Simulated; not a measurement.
# Ionising americium step by step, Am⁷²⁺ to Am⁹⁴⁺

Aim: the successive ionisation energies of americium, each ion in the ground configuration that NIST lists, set against the tabulated values. Each value is a difference of total energies (Δ-SCF).

Method: Dirac Kohn-Sham, PBE, spin-unpolarised, spherical densities, point nucleus; open shells are shared between the two j in proportion to 2j + 1. Code: a radial shooting solver on a logarithmic mesh, Libxc functionals.

## Step 1: Starting point

```
element             : americium (Z = 95)
charges             : 72 to 94
first configuration : [Ar] 3d5
last configuration  : 1s1
```

The outer shells:

Am⁷²⁺
```
[Ar] core
3d [↑ ][↑ ][↑ ][↑ ][↑ ]
```

Am⁹⁴⁺
```
1s [↑ ]
```

In the logs a row gives level, spin channel, occupation and eigenvalue; Etot, Ekin, Encl (electron-nucleus), Eh (Hartree) and Exc are energies, all in hartree; err is the last residual, it the number of iterations.

## Step 2: Am⁷²⁺, [Ar] 3d5

Settings of this run:

```text
Z 95
configuration [Ar] 3d5
relativity Dirac
functional pbe,pbe
spin unpolarised
j_filling average
nucleus point
c 137.035999084
```

Output:

```text
1s1/2   1   2.0000       -4813.87976813
2s1/2   1   2.0000       -1073.16842834
2p1/2   1   2.0000       -1044.22942935
2p3/2   1   4.0000        -877.16811998
3s1/2   1   2.0000        -405.44279918
3p1/2   1   2.0000        -393.65769223
3p3/2   1   4.0000        -350.99005125
3d3/2   1   2.0000        -334.79082707
3d5/2   1   3.0000        -325.91445601
Etot -24829.04968291287
Ekin 32206.867415788016
Encl -59637.297177371984
Eh 2896.4022350000396
Exc -295.02215632894104
err 5.241522602914487e-09
it 13
```

3d5/2 is the highest filled level (-8868.6 eV).

From the orbitals of this run (lengths in bohr):

```tsv
level	occupation	energy (eV)	<r>	outermost maximum (interpolated)	90 % within	nodes
2s1/2	2	-29202	0.05345	0.0460	0.0847	1
2p1/2	2	-28415	0.04310	0.0326	0.0732	0
2p3/2	4	-23869	0.05359	0.0418	0.0870	0
3s1/2	2	-11032.7	0.1348	0.128	0.198	2
3p1/2	2	-10712.0	0.1259	0.118	0.190	1
3p3/2	4	-9550.9	0.1426	0.135	0.212	1
3d3/2	2	-9110.1	0.1217	0.102	0.187	0
3d5/2	3	-8868.6	0.1266	0.107	0.193	0
```

The radial density on a logarithmic grid:

```tsv
r (bohr)	4πr²ρ (e/bohr)
0.000588	13.92
0.000816	21.36
0.00112	31.92
0.00156	47.07
0.00215	66.66
0.00296	90.49
0.00411	116.6
0.00566	138.3
0.00785	148.8
0.0108	143.7
0.0149	131.0
0.0207	131.5
0.0285	156.0
0.0392	174.1
0.0544	144.4
0.0749	105.7
0.104	113.8
0.143	100.4
0.197	38.39
0.274	4.342
0.377	0.1118
```

## Step 3: Am⁷³⁺, [Ar] 3d4

Changes since step 2:

```diff
@@ -1,3 +1,3 @@
 Z 95
-configuration [Ar] 3d5
+configuration [Ar] 3d4 4s0 4p0
 relativity Dirac
```

Output:

```text
1s1/2   1   2.0000       -4822.75701490
2s1/2   1   2.0000       -1081.77371575
2p1/2   1   2.0000       -1052.97379438
2p3/2   1   4.0000        -885.76971606
3s1/2   1   2.0000        -411.98437192
3p1/2   1   2.0000        -400.42742576
3p3/2   1   4.0000        -357.34165240
3d3/2   1   1.6000        -341.74455547
3d5/2   1   2.4000        -332.74119086
4s1/2   1   0.0000        -212.55946309
4p1/2   1   0.0000        -207.51644594
4p3/2   1   0.0000        -191.22091663
Etot -24496.150085862915
Ekin 31868.36340362956
Encl -58801.597141530336
Eh 2723.899269386527
Exc -286.81561734866324
err 2.3603365712080145e-09
it 13
```

Ionisation energy of Am⁷²⁺: 9058.7 eV. 3d5/2 is the highest filled level (-9054.3 eV).

## Step 4: Am⁷⁴⁺, [Ar] 3d3

Changes since step 3:

```diff
@@ -1,3 +1,3 @@
 Z 95
-configuration [Ar] 3d4 4s0 4p0
+configuration [Ar] 3d3
 relativity Dirac
```

Output:

```text
1s1/2   1   2.0000       -4831.72626131
2s1/2   1   2.0000       -1090.45585055
2p1/2   1   2.0000       -1061.80136838
2p3/2   1   4.0000        -894.44859469
3s1/2   1   2.0000        -418.56463812
3p1/2   1   2.0000        -407.23991292
3p3/2   1   4.0000        -363.73421483
3d3/2   1   1.2000        -348.74854083
3d5/2   1   1.8000        -339.61672292
Etot -24156.34814626051
Ekin 31522.614963441792
Encl -57957.252472746855
Eh 2556.990950759112
Exc -278.7015877145585
err 3.761595284549623e-09
it 13
```

Removing an electron from Am⁷³⁺ costs 9246.5 eV. Highest occupied level: 3d5/2 at -9241.4 eV.

## Step 5: Am⁷⁵⁺, [Ar] 3d2

Changes since step 4:

```diff
@@ -1,3 +1,3 @@
 Z 95
-configuration [Ar] 3d3
+configuration [Ar] 3d2 4s0 4p0
 relativity Dirac
```

Output:

```text
1s1/2   1   2.0000       -4840.78746208
2s1/2   1   2.0000       -1099.21382739
2p1/2   1   2.0000       -1070.71152435
2p3/2   1   4.0000        -903.20380079
3s1/2   1   2.0000        -425.18239228
3p1/2   1   2.0000        -414.09374344
3p3/2   1   4.0000        -370.16672707
3d3/2   1   0.8000        -355.80119874
3d5/2   1   1.2000        -346.53947690
4s1/2   1   0.0000        -221.01087315
4p1/2   1   0.0000        -216.18850280
4p3/2   1   0.0000        -199.33668097
Etot -23809.59524794199
Ekin 31169.56268618734
Encl -57104.26542220272
Eh 2395.8012177487026
Exc -270.6937296753123
err 3.0841476296239094e-09
it 13
```

Removing an electron from Am⁷⁴⁺ costs 9435.6 eV. 3d5/2 is the highest filled level (-9429.8 eV).

## Step 6: Am⁷⁶⁺, [Ar] 3d1

Changes since step 5:

```diff
@@ -1,3 +1,3 @@
 Z 95
-configuration [Ar] 3d2 4s0 4p0
+configuration [Ar] 3d1
 relativity Dirac
```

Output:

```text
1s1/2   1   2.0000       -4849.94055479
2s1/2   1   2.0000       -1108.04644835
2p1/2   1   2.0000       -1079.70350965
2p3/2   1   4.0000        -912.03419359
3s1/2   1   2.0000        -431.83619379
3p1/2   1   2.0000        -420.98721561
3p3/2   1   4.0000        -376.63797456
3d3/2   1   0.4000        -362.90060560
3d5/2   1   0.6000        -353.50754436
Etot -23455.84451430886
Ekin 30809.148314546284
Encl -56242.63929349583
Eh 2240.4538885428447
Exc -262.8074239021639
err 2.4966436978576416e-09
it 13
```

E(Am⁷⁶⁺) − E(Am⁷⁵⁺) = 9626.0 eV. Highest occupied level: 3d5/2 at -9619.4 eV.

## Step 7: Am⁷⁷⁺, [Ar]

Changes since step 6:

```diff
@@ -1,3 +1,3 @@
 Z 95
-configuration [Ar] 3d1
+configuration [Ar]
 relativity Dirac
```

Output:

```text
1s1/2   1   2.0000       -4859.18545527
2s1/2   1   2.0000       -1116.95225803
2p1/2   1   2.0000       -1088.77640270
2p3/2   1   4.0000        -920.93838474
3s1/2   1   2.0000        -438.52429729
3p1/2   1   2.0000        -427.91824957
3p3/2   1   4.0000        -383.14648252
Etot -23095.05119127201
Ekin 30441.314928091113
Encl -55372.37865559885
Eh 2091.072691209608
Exc -255.0601549738822
err 1.9342312075102815e-09
it 13
```

Removing an electron from Am⁷⁶⁺ costs 9817.7 eV. Highest occupied level: 3p3/2 at -10425.9 eV.

## Step 8: Am⁷⁸⁺, [Ne] 3s2 3p5

Changes since step 7:

```diff
@@ -1,3 +1,3 @@
 Z 95
-configuration [Ar]
+configuration [Ne] 3s2 3p5
 relativity Dirac
```

Output:

```text
1s1/2   1   2.0000       -4869.31454080
2s1/2   1   2.0000       -1125.48001910
2p1/2   1   2.0000       -1097.66138787
2p3/2   1   4.0000        -929.46403409
3s1/2   1   2.0000        -444.94088942
3p1/2   1   1.6667        -434.57516580
3p3/2   1   3.3333        -389.41306776
Etot -22693.78402922175
Ekin 29974.772930716215
Encl -54372.86749324528
Eh 1951.2961723075732
Exc -246.98563900026227
err 2.0494789168455207e-09
it 13
```

Removing an electron from Am⁷⁷⁺ costs 10919.0 eV. Highest occupied level: 3p3/2 at -10596.5 eV.

## Step 9: Am⁷⁹⁺, [Ne] 3s2 3p4

Changes since step 8:

```diff
@@ -1,3 +1,3 @@
 Z 95
-configuration [Ne] 3s2 3p5
+configuration [Ne] 3s2 3p4
 relativity Dirac
```

Output:

```text
1s1/2   1   2.0000       -4879.52495201
2s1/2   1   2.0000       -1134.06322088
2p1/2   1   2.0000       -1106.60759736
2p3/2   1   4.0000        -938.04497361
3s1/2   1   2.0000        -451.37091759
3p1/2   1   1.3333        -441.25136820
3p3/2   1   2.6667        -395.69533742
Etot -22286.111345518526
Ekin 29500.569481204948
Encl -53364.84590807892
Eh 1817.2480497983731
Exc -239.08296844292946
err 2.0711957357490184e-09
it 13
```

Ionisation energy of Am⁷⁸⁺: 11093.3 eV. 3p3/2 is the highest filled level (-10767.4 eV).

## Step 10: Am⁸⁰⁺, [Ne] 3s2 3p3

Changes since step 9:

```diff
@@ -1,3 +1,3 @@
 Z 95
-configuration [Ne] 3s2 3p4
+configuration [Ne] 3s2 3p3
 relativity Dirac
```

Output:

```text
1s1/2   1   2.0000       -4889.81647505
2s1/2   1   2.0000       -1142.70110019
2p1/2   1   2.0000       -1115.61448096
2p3/2   1   4.0000        -946.68040941
3s1/2   1   2.0000        -457.80863067
3p1/2   1   1.0000        -447.94173026
3p3/2   1   2.0000        -401.98763457
Etot -21872.01884023927
Ekin 29018.674465877262
Encl -52348.322708379535
Eh 1689.007641888054
Exc -231.37823962505013
err 1.973690542381475e-09
it 13
```

Ionisation energy of Am⁷⁹⁺: 11268.0 eV. Highest occupied level: 3p3/2 at -10938.6 eV.

## Step 11: Am⁸¹⁺, [Ne] 3s2 3p2

Changes since step 10:

```diff
@@ -1,3 +1,3 @@
 Z 95
-configuration [Ne] 3s2 3p3
+configuration [Ne] 3s2 3p2
 relativity Dirac
```

Output:

```text
1s1/2   1   2.0000       -4900.18884243
2s1/2   1   2.0000       -1151.39254556
2p1/2   1   2.0000       -1124.68127726
2p3/2   1   4.0000        -955.36920122
3s1/2   1   2.0000        -464.24586401
3p1/2   1   0.6667        -454.63899024
3p3/2   1   1.3333        -408.28187292
Etot -21451.498775902397
Ekin 28529.064858220696
Encl -51323.31387980262
Eh 1566.6544449222902
Exc -223.9041992427636
err 1.7250429293655666e-09
it 13
```

E(Am⁸¹⁺) − E(Am⁸⁰⁺) = 11442.9 eV. The top filled level is 3p3/2, -11109.9 eV.

## Step 12: Am⁸²⁺, [Ne] 3s2 3p1

Changes since step 11:

```diff
@@ -1,3 +1,3 @@
 Z 95
-configuration [Ne] 3s2 3p2
+configuration [Ne] 3s2 3p1
 relativity Dirac
```

Output:

```text
1s1/2   1   2.0000       -4910.64171944
2s1/2   1   2.0000       -1160.13577831
2p1/2   1   2.0000       -1133.80684062
2p3/2   1   4.0000        -964.10955313
3s1/2   1   2.0000        -470.67087148
3p1/2   1   0.3333        -461.33266714
3p3/2   1   0.6667        -414.56630173
Etot -21024.552874571298
Ekin 28031.72808608863
Encl -50289.84589991289
Eh 1450.2680935896346
Exc -216.70315433667085
err 1.2905765593836569e-09
it 13
```

Ionisation energy of Am⁸¹⁺: 11617.8 eV. Highest occupied level: 3p3/2 at -11280.9 eV.

## Step 13: Am⁸³⁺, [Ne] 3s2

Changes since step 12:

```diff
@@ -1,3 +1,3 @@
 Z 95
-configuration [Ne] 3s2 3p1
+configuration [Ne] 3s2
 relativity Dirac
```

Output:

```text
1s1/2   1   2.0000       -4921.17468891
2s1/2   1   2.0000       -1168.92759562
2p1/2   1   2.0000       -1142.98924614
2p3/2   1   4.0000        -972.89828131
3s1/2   1   2.0000        -477.06786758
Etot -20591.196350033362
Ekin 27526.66649820903
Encl -49247.95998770887
Eh 1339.928140986137
Exc -209.8310015196588
err 6.735474931669605e-10
it 13
```

E(Am⁸³⁺) − E(Am⁸²⁺) = 11792.2 eV. The top filled level is 3s1/2, -12981.7 eV.

## Step 14: Am⁸⁴⁺, [Ne] 3s1

Changes since step 13:

```diff
@@ -1,3 +1,3 @@
 Z 95
-configuration [Ne] 3s2
+configuration [Ne] 3s1
 relativity Dirac
```

Output:

```text
1s1/2   1   2.0000       -4931.82500896
2s1/2   1   2.0000       -1177.72040950
2p1/2   1   2.0000       -1152.12460708
2p3/2   1   4.0000        -981.65186732
3s1/2   1   1.0000        -483.43455657
Etot -20110.943827353156
Ekin 26873.34089569952
Encl -48017.4697803149
Eh 1236.14626204923
Exc -202.96120478700158
err 2.483562543510879e-10
it 13
```

Removing an electron from Am⁸³⁺ costs 13068.3 eV. Highest occupied level: 3s1/2 at -13154.9 eV.

## Step 15: Am⁸⁵⁺, [Ne]

Changes since step 14:

```diff
@@ -1,3 +1,3 @@
 Z 95
-configuration [Ne] 3s1
+configuration [Ne] 3s0 3p0
 relativity Dirac
```

Output:

```text
1s1/2   1   2.0000       -4942.54198431
2s1/2   1   2.0000       -1186.53301961
2p1/2   1   2.0000       -1161.29557753
2p3/2   1   4.0000        -990.42591198
3s1/2   1   0.0000        -489.67361746
3p1/2   1   0.0000        -481.20886906
3p3/2   1   0.0000        -433.08574597
Etot -19624.309845221567
Ekin 26210.934228806444
Encl -46777.39088641999
Eh 1138.7141375136562
Exc -196.56732512167736
err 1.1067412250490853e-10
it 13
```

Ionisation energy of Am⁸⁴⁺: 13242.0 eV. Highest occupied level: 2p3/2 at -26951 eV.

## Step 16: Am⁸⁶⁺, [He] 2s2 2p5

Changes since step 15:

```diff
@@ -1,3 +1,3 @@
 Z 95
-configuration [Ne] 3s0 3p0
+configuration [He] 2s2 2p5 3s0 3p0
 relativity Dirac
```

Output:

```text
1s1/2   1   2.0000       -4967.21584080
2s1/2   1   2.0000       -1203.33263469
2p1/2   1   1.6667       -1180.08230074
2p3/2   1   3.3333       -1007.33438247
3s1/2   1   0.0000        -498.61172326
3p1/2   1   0.0000        -490.85846480
3p3/2   1   0.0000        -441.81548867
Etot -18568.16683125687
Ekin 24946.034480180373
Encl -44288.922694009205
Eh 953.8029977651981
Exc -179.08161519323298
err 6.266747188481191e-11
it 13
```

Removing an electron from Am⁸⁵⁺ costs 28739 eV. 2p3/2 is the highest filled level (-27411 eV).

## Step 17: Am⁸⁷⁺, [He] 2s2 2p4

Changes since step 16:

```diff
@@ -1,3 +1,3 @@
 Z 95
-configuration [He] 2s2 2p5 3s0 3p0
+configuration [He] 2s2 2p4
 relativity Dirac
```

Output:

```text
1s1/2   1   2.0000       -4992.08251919
2s1/2   1   2.0000       -1220.19009488
2p1/2   1   1.3333       -1198.95473713
2p3/2   1   2.6667       -1024.31119725
Etot -17494.451038924926
Ekin 23658.74657001226
Encl -41776.85825466078
Eh 785.7741077688887
Exc -162.1134620452958
err 1.6596611520638173e-08
it 12
```

Removing an electron from Am⁸⁶⁺ costs 29217 eV. Highest occupied level: 2p3/2 at -27873 eV.

## Step 18: Am⁸⁸⁺, [He] 2s2 2p3

Changes since step 17:

```diff
@@ -1,3 +1,3 @@
 Z 95
-configuration [He] 2s2 2p4
+configuration [He] 2s2 2p3
 relativity Dirac
```

Output:

```text
1s1/2   1   2.0000       -5017.13621831
2s1/2   1   2.0000       -1237.08936653
2p1/2   1   1.0000       -1217.89628098
2p3/2   1   2.0000       -1041.33971289
Etot -16403.09616131574
Ekin 22348.919852410738
Encl -39241.182198653216
Eh 634.9077322686088
Exc -145.7415473418706
err 9.986678010332884e-09
it 12
```

Ionisation energy of Am⁸⁷⁺: 29697 eV. 2p3/2 is the highest filled level (-28336 eV).

## Step 19: Am⁸⁹⁺, [He] 2s2 2p2

Changes since step 18:

```diff
@@ -1,3 +1,3 @@
 Z 95
-configuration [He] 2s2 2p3
+configuration [He] 2s2 2p2
 relativity Dirac
```

Output:

```text
1s1/2   1   2.0000       -5042.36857804
2s1/2   1   2.0000       -1254.00655677
2p1/2   1   0.6667       -1236.88302224
2p3/2   1   1.3333       -1058.39561587
Etot -15294.05599235547
Ekin 21016.42224629464
Encl -36681.89741626469
Eh 501.48414479079247
Exc -130.0649671762123
err 6.446394336954215e-09
it 12
```

Ionisation energy of Am⁸⁸⁺: 30179 eV. The top filled level is 2p3/2, -28800 eV.

## Step 20: Am⁹⁰⁺, [He] 2s2 2p1

Changes since step 19:

```diff
@@ -1,3 +1,3 @@
 Z 95
-configuration [He] 2s2 2p2
+configuration [He] 2s2 2p1
 relativity Dirac
```

Output:

```text
1s1/2   1   2.0000       -5067.76693982
2s1/2   1   2.0000       -1270.90404577
2p1/2   1   0.3333       -1255.87935249
2p3/2   1   0.6667       -1075.44172619
Etot -14167.314211076737
Ekin 19661.151001318987
Encl -34099.03557660149
Eh 385.78339719542873
Exc -115.21303298966048
err 4.697390206359213e-09
it 12
```

Ionisation energy of Am⁸⁹⁺: 30660 eV. The top filled level is 2p3/2, -29264 eV.

## Step 21: Am⁹¹⁺, [He] 2s2

Changes since step 20:

```diff
@@ -1,3 +1,3 @@
 Z 95
-configuration [He] 2s2 2p1
+configuration [He] 2s2 2p0 3s0
 relativity Dirac
```

Output:

```text
1s1/2   1   2.0000       -5093.31105759
2s1/2   1   2.0000       -1287.71923923
2p1/2   1   0.0000       -1274.83180986
2p3/2   1   0.0000       -1092.41905453
3s1/2   1   0.0000        -543.91250488
Etot -13022.900619437474
Ekin 18283.057306931667
Encl -31492.68121533462
Eh 288.0848076658462
Exc -101.36151870036528
err 1.748280390892443e-08
it 10
```

E(Am⁹¹⁺) − E(Am⁹⁰⁺) = 31141 eV. 2s1/2 is the highest filled level (-35041 eV).

## Step 22: Am⁹²⁺, [He] 2s1

Changes since step 21:

```diff
@@ -1,3 +1,3 @@
 Z 95
-configuration [He] 2s2 2p0 3s0
+configuration [He] 2s1 2p0 3s0
 relativity Dirac
```

Output:

```text
1s1/2   1   2.0000       -5118.40914204
2s1/2   1   1.0000       -1303.60529917
2p1/2   1   0.0000       -1292.68757311
2p3/2   1   0.0000       -1108.36126459
3s1/2   1   0.0000        -552.81711853
Etot -11727.20155328183
Ekin 16375.396226241199
Encl -28225.22436119071
Eh 209.98079124537043
Exc -87.3542095776877
err 1.5690071526116443e-08
it 8
```

Ionisation energy of Am⁹¹⁺: 35258 eV. The top filled level is 2s1/2, -35473 eV.

## Step 23: Am⁹³⁺, [He]

Changes since step 22:

```diff
@@ -1,3 +1,3 @@
 Z 95
-configuration [He] 2s1 2p0 3s0
+configuration [He]
 relativity Dirac
```

Output:

```text
1s1/2   1   2.0000       -5143.44957732
Etot -10415.894742169388
Ekin 14442.368910992549
Encl -24932.09007455869
Eh 149.077373719563
Exc -75.25095232280907
err 1.8303979460420522e-09
it 11
```

E(Am⁹³⁺) − E(Am⁹²⁺) = 35682 eV. 1s1/2 is the highest filled level (-139960 eV).

## Step 24: Am⁹⁴⁺, 1s1

Changes since step 23:

```diff
@@ -1,3 +1,3 @@
 Z 95
-configuration [He]
+configuration 1s1 2s0 2p0
 relativity Dirac
```

Output:

```text
1s1/2   1   1.0000       -5209.66317729
2s1/2   1   0.0000       -1342.51782542
2p1/2   1   0.0000       -1339.00674880
2p3/2   1   0.0000       -1145.97610031
Etot -5239.071144754091
Ekin 7271.734984754813
Encl -12516.691724431821
Eh 37.43032246919023
Exc -31.544727546272938
err 1.404224381456164e-10
it 12
```

Ionisation energy of Am⁹³⁺: 140869 eV. 1s1/2 is the highest filled level (-141762 eV).

## Step 25: Summary of results

```tsv
species	configuration	Δ-SCF (eV)	−ε(HOMO) (eV)	NIST (eV)	error (%)
Am⁷²⁺	[Ar] 3d5	9058.7	8868.6	8950 (theory)	+1.2
Am⁷³⁺	[Ar] 3d4	9246.5	9054.3	9380 (theory)	-1.4
Am⁷⁴⁺	[Ar] 3d3	9435.6	9241.4	9560 (theory)	-1.3
Am⁷⁵⁺	[Ar] 3d2	9626.0	9429.8	9770 (theory)	-1.5
Am⁷⁶⁺	[Ar] 3d1	9817.7	9619.4	9960 (theory)	-1.4
Am⁷⁷⁺	[Ar]	10919.0	10425.9	10490 (theory)	+4.1
Am⁷⁸⁺	[Ne] 3s2 3p5	11093.3	10596.5	10650 (theory)	+4.2
Am⁷⁹⁺	[Ne] 3s2 3p4	11268.0	10767.4	10830 (theory)	+4.0
Am⁸⁰⁺	[Ne] 3s2 3p3	11442.9	10938.6	11000 (theory)	+4.0
Am⁸¹⁺	[Ne] 3s2 3p2	11617.8	11109.9	12400 (theory)	-6.3
Am⁸²⁺	[Ne] 3s2 3p1	11792.2	11280.9	12600 (theory)	-6.4
Am⁸³⁺	[Ne] 3s2	13068.3	12981.7	13000 (theory)	+0.5
Am⁸⁴⁺	[Ne] 3s1	13242.0	13154.9	13190 (theory)	+0.4
Am⁸⁵⁺	[Ne]	28739	26951	27110 (theory)	+6.0
Am⁸⁶⁺	[He] 2s2 2p5	29217	27411	27550 (theory)	+6.1
Am⁸⁷⁺	[He] 2s2 2p4	29697	27873	28040 (theory)	+5.9
Am⁸⁸⁺	[He] 2s2 2p3	30179	28336	28500 (theory)	+5.9
Am⁸⁹⁺	[He] 2s2 2p2	30660	28800	33700 (theory)	-9.0
Am⁹⁰⁺	[He] 2s2 2p1	31141	29264	34300 (theory)	-9.2
Am⁹¹⁺	[He] 2s2	35258	35041	35100 (theory)	+0.4
Am⁹²⁺	[He] 2s1	35682	35473	35549 (theory)	+0.4
Am⁹³⁺	[He]	140869	139960	139770 (theory)	+0.8
Am⁹⁴⁺	1s1	142562	141762	142154 (theory)	+0.3
```

Reference values: NIST Atomic Spectra Database (exp. measured, semi-emp. semi-empirical, theory a theoretical value adopted there). Per unit of the charge left behind, the cost jumps most at Am⁹³⁺ ([He]): from 35682 to 140869 eV. There the highest level belongs to another shell. Minus the highest eigenvalue gives 94 to 99 % of the Δ-SCF value along the ladder. Spin polarisation and multiplet splitting are left out, so open shells lie too high by an amount that depends on their filling. Sharing an open shell by 2j + 1 raises it above the true ground level by a part of the spin-orbit splitting, which enters the differences from NIST. Nuclear size, the Breit interaction and QED, all absent here, shift the 1s and 2s values of heavy ions.

Run times: 23 timed runs behind this needed 0.02 to 0.09 s of wall time each (median 0.05 s), on one thread (processor not recorded).
